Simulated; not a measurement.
# NbRh: stress in a strained cell

Aim: deform NbRh (equal xx and yy strain of -1 %) and compute stress, forces and field gradients with LAPW, PAW and all-electron datasets made for the crystal.

Method: DFT PBEsol, scalar-relativistic.

## 1. The structure to begin with

It takes space group P4/mmm (No. 123, tetragonal). The conventional cell has a = 2.842 Å, b = 2.842 Å, c = 3.809 Å, α = 90.00°, β = 90.00°, γ = 90.00°. Around Nb (site symmetry 4/mmm) lie 8 Rh at 2.77 Å and 4 Nb at 2.84 Å. Rh (site symmetry 4/mmm) has 8 Nb at 2.77 Å and 4 Rh at 2.84 Å as nearest neighbours.

As a file:

```cif
data_structure
_symmetry_space_group_name_H-M 'P4/mmm'
_symmetry_Int_Tables_number 123
_cell_length_a 2.8420
_cell_length_b 2.8420
_cell_length_c 3.8090
_cell_angle_alpha 90.000
_cell_angle_beta 90.000
_cell_angle_gamma 90.000
_cell_volume 30.77
loop_
_atom_site_label
_atom_site_type_symbol
_atom_site_symmetry_multiplicity
_atom_site_Wyckoff_symbol
_atom_site_fract_x
_atom_site_fract_y
_atom_site_fract_z
_atom_site_occupancy
Nb1 Nb 1 a 0.00000 0.00000 0.00000 1
Rh1 Rh 1 d 0.50000 0.50000 0.50000 1
```

The file gives the conventional cell by its symmetry; the runs use the cell typed in the input.

Atoms are numbered in the order of the input: Nb1, Rh2.

## 2. The deformed structure

Space group P4/mmm before, P4/mmm after.

## 3. All-electron LAPW

input.yaml

```yaml
crystal:
  lattice:
    - [2.81358, 0.0, 0.0]
    - [0.0, 2.81358, 0.0]
    - [0.0, 0.0, 3.809]
  atoms:
    - { symbol: Nb, position: [0.0, 0.0, 0.0] }
    - { symbol: Rh, position: [0.5, 0.5, 0.5] }
kpoints:
  mp_grid: { grid: [14, 14, 11] }
  band_path:
    path:
      - [0.0, 0.0, 0.0]
      - [0.0, 0.5, 0.0]
      - [0.5, 0.5, 0.0]
      - [0.0, 0.0, 0.0]
      - [0.0, 0.0, 0.5]
      - [0.0, 0.5, 0.5]
      - [0.5, 0.5, 0.5]
      - [0.0, 0.0, 0.5]
      - [0.0, 0.5, 0.0]
    npoints: 5
scf:
  occupations: { method: fermi_dirac, width: 0.05 }
hamiltonian:
  xc: pbesol
  pseudopotentials: { kind: all_electron, lapw: { basis_error: 0.001 } }
output:
  forces: true
  stress: true
  eigenvalues: true
```

The run is started by

```
$ dft run input.yaml --threads 1 --pin off --max-ram 3072MiB --backend cpu --events-out ev --progress --plain --runs-dir out
```

Output (excerpt; [...] marks lines left out):

```text
LAPW: plane waves up to 8.106 Å⁻¹, error target 1.0e-3 eV per atom; small_component_spin mean_spin; Nb in spheres of 1.347 Å, 29 of its electrons in bands, Dirac shells []; Rh in spheres of 1.407 Å, 27 of its electrons in bands, Dirac shells []
[...]
Pseudopotentials: kind: all_electron
Pseudopotential: Nb, LAPW, valence charge 29, Koelling and Harmon's equation, gaussian nucleus
Pseudopotential: Rh, LAPW, valence charge 27, Koelling and Harmon's equation, gaussian nucleus
Functional definition: PBEsol
[...]
Crystal: 2 atoms, lattice volume = 30.153 Å³
Basis set: ecut = 250.36486311772214 eV, 269 PW (Γ), exchange–correlation at level 2
Bands: 34, of which v1, the nominal top of the filled ones, is band 28 counted from 1 (27 counted from 0)
Symmetry: 16 space group operations
Space group: P4/mmm (ITA 123), of the structure as read, at distance tolerance 3.1e-5 Å
k-points: 216 of 2156
[...]
SCF iter   1: F=—  HF=-234013.987197 eV  |F-HF|=—  |Δ(HF+E_count)|=         —  Δρ=4.53e-2  dr2=5.10e-1  ethr=9.08e-4  ⟨swp⟩=2.3  Hψ=45781  notcnv=0
[...]
the basis was enlarged: its passes take 1.1 MiB over the memory plan, 1 of 1 planned eigensolver slots
[...]
SCF iter  11: F=-234012.926641 eV  HF=-234012.926641 eV  |F-HF|=2.15e-8  |Δ(HF+E_count)|=   2.90e-8  Δρ=4.28e-6  dr2=9.05e-9  ethr=3.12e-10  ⟨swp⟩=2.0  Hψ=21659  notcnv=0
[...]
NSCF: frozen V_eff on 41 k-points
SCF converged after 11 iterations
Free energy (F): -234012.926641 eV
[...]
E sigma→0 (E₀):  -234012.919607 eV
Entropy (-TS):   -0.014068 eV (-7.034 meV/atom)
Fermi energy:    23.292048 eV
[...]
--- Forces (eV/Å), atoms counted from 1 ---
  atom   1  Nb     0.00000000     0.00000000     0.00000000
  atom   2  Rh    -0.00000000    -0.00000000     0.00000000
[...]
--- Stress (GPa, compression-positive) ---
        3.997974      -0.000000       0.000000
       -0.000000       3.997974      -0.000000
        0.000000      -0.000000       4.613064
  P = ⅓ Tr σ = 4.2030 GPa (42.030 kbar)
--- Band table (eV; the first three rows and the last of 216) ---
[...]
```

Run time: 37 s. Hardware: 1 thread of Intel Xeon 6975P-C (Granite Rapids), shared host; peak memory 0.8 GiB.

In short: pressure 4.20 GPa; no gap.

## 4. PAW with frozen cores

input.yaml

```yaml
crystal:
  lattice:
    - [2.81358, 0.0, 0.0]
    - [0.0, 2.81358, 0.0]
    - [0.0, 0.0, 3.809]
  atoms:
    - { symbol: Nb, position: [0.0, 0.0, 0.0] }
    - { symbol: Rh, position: [0.5, 0.5, 0.5] }
kpoints:
  mp_grid: { grid: [14, 14, 11] }
scf:
  occupations: { method: fermi_dirac, width: 0.05 }
hamiltonian:
  xc: pbesol
  pseudopotentials: { kind: paw }
output:
  forces: true
  stress: true
  eigenvalues: true
  efg: { contact_densities: true }
```

The run is started by

```
$ dft run input.yaml --threads 1 --pin off --max-ram 3072MiB --backend cpu --events-out ev --progress --plain --runs-dir out
```

Output (excerpt; [...] marks lines left out):

```text
Nb, Rh: output.efg is read without spin–orbit coupling, which moves field gradients at and beside such atoms by some per cent and up to a factor of two; PAW files take it under magnetization.noncollinear and magnetization.spin_orbit
[...]
Pseudopotentials: kind: paw
Pseudopotential: Nb, paw, valence charge 13, recommended cutoff 420 eV (normal)
Pseudopotential: Rh, paw, valence charge 17, recommended cutoff 420 eV (normal)
[... 1 set-up line as earlier in the session ...]
[...]
Crystal: 2 atoms, lattice volume = 30.153 Å³
Basis set: ecut = 420 eV, 601 PW (Γ), exchange–correlation on 40×40×54 points (8 copies of the dense FFT grid, shifted against one another)
Bands: 19, of which v1, the nominal top of the filled ones, is band 15 counted from 1 (14 counted from 0)
[... 2 set-up lines as earlier in the session ...]
k-points: 216 of 2156
[...]
  atom   1  Nb    -0.00000000     0.00000000     0.00000000
  atom   2  Rh     0.00000000    -0.00000000    -0.00000000
[...]
--- Stress (GPa, compression-positive) ---
        3.983072      -0.000000       0.000000
       -0.000000       3.983072      -0.000000
        0.000000      -0.000000       4.602559
  P = ⅓ Tr σ = 4.1896 GPa (41.896 kbar)
--- PAW observables at the nuclei: V_zz in 10²¹ V/m², potentials from the cell's mean, atoms counted from 1 ---
  atom   1  Nb V_zz =    -2.036075   η = 0.0000   by run symmetry: allowed
            electrostatic potential = -6148.002900 V   contact ρ = 540052.941836 e/Å³
  atom   2  Rh V_zz =    +3.523376   η = 0.0000   by run symmetry: allowed
            electrostatic potential = -7028.706073 V   contact ρ = 788697.400138 e/Å³
--- Band table (eV; the first three rows and the last of 216) ---
  k-point 0: bands = ["-57.4183", "-33.7001", "-25.4195", "-25.1877", "-25.1877", "-9.8175", "-9.2333", "-9.2333", "13.8108", "15.3450", "15.8563", "18.7125", "18.7125", "19.9778", "20.3729", "22.1932", "25.3194", "25.3194", "25.4406"]
[...]
```

Wall time 4 s (1 thread of Intel Xeon 6975P-C (Granite Rapids), shared host); peak memory 0.49 GiB.

Read from it: pressure 4.19 GPa; no gap; Vzz Nb1 -2.04 (η = 0.00), Rh2 3.52 (η = 0.00) (10²¹ V/m²).

## 5. Datasets made for this crystal

Edit input.yaml of step 4 so:

```diff
@@ -14,3 +14,3 @@
   xc: pbesol
-  pseudopotentials: { kind: paw }
+  pseudopotentials: { kind: all_electron, datasets: crystal }
 output:
```

The run is started by

```
$ dft run input.yaml --threads 1 --pin off --max-ram 3072MiB --backend cpu --events-out ev --progress --plain --runs-dir out
```

Output (excerpt; [...] marks lines left out):

```text
[...]
band count auto-derived: 17 (N_el = 22.0; filled up to band 11; 15 by the electrons, moments and atoms)
Nb, Rh: output.efg is read without spin–orbit coupling, which moves field gradients at and beside such atoms by some per cent and up to a factor of two; PAW files take it under magnetization.noncollinear and magnetization.spin_orbit
[...]
[... 1 set-up line as earlier in the session ...]
Pseudopotential: Nb, paw, valence charge 13, recommended cutoff 280 eV (normal), Koelling and Harmon's equation, gaussian nucleus
Pseudopotential: Rh, paw, valence charge 17, recommended cutoff 280 eV (normal), Koelling and Harmon's equation, gaussian nucleus
[... 1 set-up line as earlier in the session ...]
[...]
Crystal: 2 atoms, lattice volume = 30.153 Å³
Basis set: ecut = 280 eV, 319 PW (Γ), exchange–correlation on 32×32×48 points (8 copies of the dense FFT grid, shifted against one another)
[...]
  atom   2  Rh    -0.00000000    -0.00000000    -0.00000000
[...]
--- Stress (GPa, compression-positive) ---
        3.998684      -0.000000       0.000000
       -0.000000       3.998684      -0.000000
        0.000000      -0.000000       4.614786
  P = ⅓ Tr σ = 4.2041 GPa (42.041 kbar)
  It holds what live shells' own plane waves past their cutoff add
--- PAW observables at the nuclei: V_zz in 10²¹ V/m², potentials from the cell's mean, atoms counted from 1 ---
  atom   1  Nb V_zz =    -2.007573   η = 0.0000   by run symmetry: allowed
            electrostatic potential = -6146.171591 V   contact ρ = 540107.881032 e/Å³
  atom   2  Rh V_zz =    +3.547582   η = 0.0000   by run symmetry: allowed
            electrostatic potential = -7026.851696 V   contact ρ = 788719.377302 e/Å³
--- Band table (eV; the first three rows and the last of 216) ---
  k-point 0: bands = ["-31.4133", "-7.5289", "-6.9445", "-6.9445", "16.0973", "17.6302", "18.1404", "20.9996", "20.9996", "22.2651", "22.6593", "24.4818", "27.6083", "27.6083", "27.7250"]
[...]
```

Wall time 35 s (1 thread of Intel Xeon 6975P-C (Granite Rapids), shared host); peak memory 1.1 GiB.

Read from it: pressure 4.20 GPa; no gap; Vzz Nb1 -2.01 (η = 0.00), Rh2 3.55 (η = 0.00) (10²¹ V/m²).

## 6. Stress and forces compared

Stress (GPa, compression positive):

| method | xx | yy | zz | yz | xz | xy |
| --- | --- | --- | --- | --- | --- | --- |
| LAPW | 4.00 | 4.00 | 4.61 | 0.00 | 0.00 | 0.00 |
| PAW | 3.98 | 3.98 | 4.60 | 0.00 | 0.00 | 0.00 |
| crystal datasets | 4.00 | 4.00 | 4.61 | 0.00 | 0.00 | 0.00 |

| method | pressure (GPa) | Vzz Nb1 (10²¹ V/m²) | Vzz Rh2 (10²¹ V/m²) | SCF cycles, all passes |
| --- | --- | --- | --- | --- |
| LAPW | 4.20 | – | – | 11 |
| PAW | 4.19 | -2.04 | 3.52 | 6 |
| crystal datasets | 4.20 | -2.01 | 3.55 | 11 |

## 7. What came out

| quantity | value |
| --- | --- |
| pressure | LAPW 4.20, PAW 4.19, crystal datasets 4.20 GPa |
| largest shear or deviatoric stress (LAPW) | 0.41 GPa |

**Reading.** The largest part of the stress beyond the pressure is 0.41 GPa in size, in the zz component; the atoms are carried along and not relaxed. No run of the undeformed cell stands beside it, so the pressure holds what the given cell had before the change. Crystal datasets: stress within 0.01 GPa of LAPW.
